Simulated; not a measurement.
# CeSi2Mo2C: relaxing cell and atoms

Wanted: the geometry at rest of CeSi2Mo2C (a borrowed structure type, volume estimated), relaxing cell and atoms, and its electronic structure there.

Method: DFT, r2SCAN, no spin polarisation, plane waves, PAW.

**Experimental background.**

Powder X-ray diffraction at room temperature, on crushed arc-melted material annealed at 1500 °C, gives a tetragonal cell of the CeCr₂Si₂C type. Rietveld refinement yields a = 4.213 ± 0.001 Å and c = 5.376 ± 0.001 Å [1]. The cell volume departs from the trend expected of the lanthanide contraction [1].

X-ray absorption at the Ce L₃ edge, measured in transmission on powder at room temperature, shows a main peak at 5724 eV, assigned to the 4f¹ configuration, and a weaker one at 5734 eV, assigned to 4f⁰ [1]. The positions come from a fit of two Gaussians and an arctangent step, and the spectrum is taken as evidence that cerium is in a valence-fluctuating state [1].

Relaxation calorimetry on the annealed polycrystal, fitted below 12 K to C = γT + βT³, gives γ = 23.4 mJ/mol K² [1]. The T³ term corresponds to a Debye temperature of 417 K, counting all six atoms of the formula unit [1]. The specific heat has no anomaly down to about 1.8 K, which excludes magnetic order over that range [1]. The measured γ contains many-body mass enhancement, and so should exceed the value from a bare band density of states.

Sources

[1] "Valence Fluctuation in CeMo2Si2C" (2013, arXiv:1303.2801)

The values used for the comparison:

From “Valence Fluctuation in CeMo2Si2C”, 2013, arxiv:1303.2801, for a powder of CeSi2Mo2C at 300 K: lattice constant c 5.376 ± 0.001 Å.

The results are compared with them further down.

### Step 1. The system as given

It takes space group P4/mmm (No. 123, tetragonal). Conventional cell: a = 4.207 Å, b = 4.207 Å, c = 5.401 Å, α = 90.00°, β = 90.00°, γ = 90.00°. Si (site symmetry 4mm) has 1 Si at 2.39 Å and 4 Mo at 2.59 Å as nearest neighbours. Mo (site symmetry mmm) is surrounded by 2 C at 2.10 Å and 4 Si at 2.59 Å. Ce (site symmetry 4/mmm) is surrounded by 2 C at 2.70 Å. C (site symmetry 4/mmm) is surrounded by 4 Mo at 2.10 Å and 2 Ce at 2.70 Å.

Coordinates:

```cif
data_structure
_symmetry_space_group_name_H-M 'P 1'
_symmetry_Int_Tables_number 1
_cell_length_a 4.2071
_cell_length_b 4.2071
_cell_length_c 5.4005
_cell_angle_alpha 90.000
_cell_angle_beta 90.000
_cell_angle_gamma 90.000
_cell_volume 95.59
loop_
_atom_site_label
_atom_site_type_symbol
_atom_site_fract_x
_atom_site_fract_y
_atom_site_fract_z
_atom_site_occupancy
Si1 Si 0.50000 0.50000 0.27880 1
Si2 Si 0.50000 0.50000 0.72120 1
Mo1 Mo 0.00000 0.50000 0.00000 1
Mo2 Mo 0.50000 0.00000 0.00000 1
Ce1 Ce 0.00000 0.00000 0.50000 1
C1 C 0.00000 0.00000 0.00000 1
```

The first density is read from a saved solution for the starting cell.

### Step 2. The relaxation

The input, input.yaml:

```yaml
crystal:
  lattice:
    - [4.207061, 0.0, 0.0]
    - [0.0, 4.207061, 0.0]
    - [0.0, 0.0, 5.40052]
  atoms:
    - { symbol: Si, position: [0.5, 0.5, 0.2788] }
    - { symbol: Si, position: [0.5, 0.5, 0.7212] }
    - { symbol: Mo, position: [0.0, 0.5, 0.0] }
    - { symbol: Mo, position: [0.5, 0.0, 0.0] }
    - { symbol: Ce, position: [0.0, 0.0, 0.5] }
    - { symbol: C, position: [0.0, 0.0, 0.0] }
kpoints:
  mp_grid: { grid: [6, 6, 5], shift: [0, 0, 0] }
magnetization:
  spin_polarized: false
scf:
  occupations: { method: fermi_dirac }
  lower_state_search: "off"
hamiltonian:
  pseudopotentials: { kind: paw }
  xc: r2scan
basis:
  ecutwfc: 500
  fft_grid_basis: typed
relax:
  max_steps: 80
  cell: { p_target: 0.0 }
  f_tol: 0.03
output:
  forces: true
  stress: true
  eigenvalues: true
  bader: true
  populations: true
  elf: true
  write_potential: true
  volumetric_format: npy
  dos:
    e_range: [-12, 8]
    de: 0.05
    projected: { site_lists: { C: [C], Ce: [Ce], Mo: [Mo], Si: [Si] } }
  write_density: true
checkpoint:
  read: saved_state
```

Run with:

```
dft run input.yaml --threads 2 --pin off --max-ram 3584MiB --backend cpu --events-out ev --progress --plain --runs-dir out
```

The log of the run, cut to the lines that bear on the results:

```text
Warning: RAYON_NUM_THREADS=2 ignored (pool sized by the plan → 2); use --threads N
Ce: projections on atomic orbitals take those of the free atom [Kr 4d10] 4f1 5s2 5p6 5d1 6s2, of charge +0.00 (hamiltonian.pseudopotentials.projection_atoms); the dataset's partial waves leave at most 1.4e-5 of an orbital's norm unspanned inside its sphere
band count auto-derived: 36, from the close of a first SCF at 32 (N_el = 52.0; filled up to band 26; 32 by the electrons, moments and atoms)
[...]
Pseudopotentials: kind: paw
Pseudopotential: Si, paw, valence charge 4, recommended cutoff 500 eV (meta_gga), Si.paw
Pseudopotential: Mo, paw, valence charge 14, recommended cutoff 500 eV (meta_gga), Mo.paw
Pseudopotential: Ce, paw, valence charge 12, recommended cutoff 500 eV (meta_gga), Ce.paw
Pseudopotential: C, paw, valence charge 4, recommended cutoff 500 eV (meta_gga), C.paw
Functional definition: r2SCAN
[...]
Crystal: 6 atoms, lattice volume = 95.586 Å³
Basis set: ecut = 500 eV, 2435 PW (Γ), exchange–correlation on 128×128×160 points (64 copies of the dense FFT grid, shifted against one another)
Bands: 32, of which v1, the nominal top of the filled ones, is band 26 counted from 1 (25 counted from 0)
Symmetry: 16 space group operations
Space group: P4/mmm (ITA 123), of the structure as read, at distance tolerance 4.6e-5 Å
k-points: 30 of 180
[...]
SCF iter   1: F=-18057.899589 eV  HF=-18057.378430 eV  |F-HF|=5.21e-1  |Δ(HF+E_count)|=         —  Δρ=2.93e-2  dr2=4.86e-2  dr2_τ=5.66e-2  ethr=9.23e-5  ⟨swp⟩=1.7  Hψ=5337  notcnv=0
[...]
SCF 1, on 32 bands, converged in 11 iterations: F = -18057.922236 eV; the run's SCF on all bands comes behind
[...]
relax step   1: F+E_penalty+E_count = -18057.92233900 eV  Δ(F+E_penalty+E_count) = +0.000e0 eV  max|allowed force component| = 1.251e-1 eV/Å  Δτ_max = 0.0000 Å  P = -1.183 GPa  Ω = 95.586 Å³  (14 SCF iters, dr2 threshold 1.00e-7 eV, accepted)
[...]
relax step   2: F+E_penalty+E_count = -18057.93029343 eV  Δ(F+E_penalty+E_count) = -7.954e-3 eV  max|allowed force component| = 8.205e-2 eV/Å  Δτ_max = 0.0041 Å  P = +0.942 GPa  Ω = 94.265 Å³  energy of the carried Pulay correction = +3.412e-4 eV  (10 SCF iters, dr2 threshold 6.00e-7 eV, accepted)
[...]
SCF iter   8: F=-18057.933414 eV  HF=-18057.933415 eV  |F-HF|=1.21e-6  |Δ(HF+E_count)|=   3.19e-7  Δρ=3.00e-5  dr2=1.37e-6  dr2_τ=2.02e-8  ethr=2.51e-8  ⟨swp⟩=1.0  Hψ=1080  notcnv=0
```

(Part 1 of 2 ends here.)

The run behind this (6 atoms in its input) took 98 s of wall time on 2 threads (processor not recorded). The program was a development build.
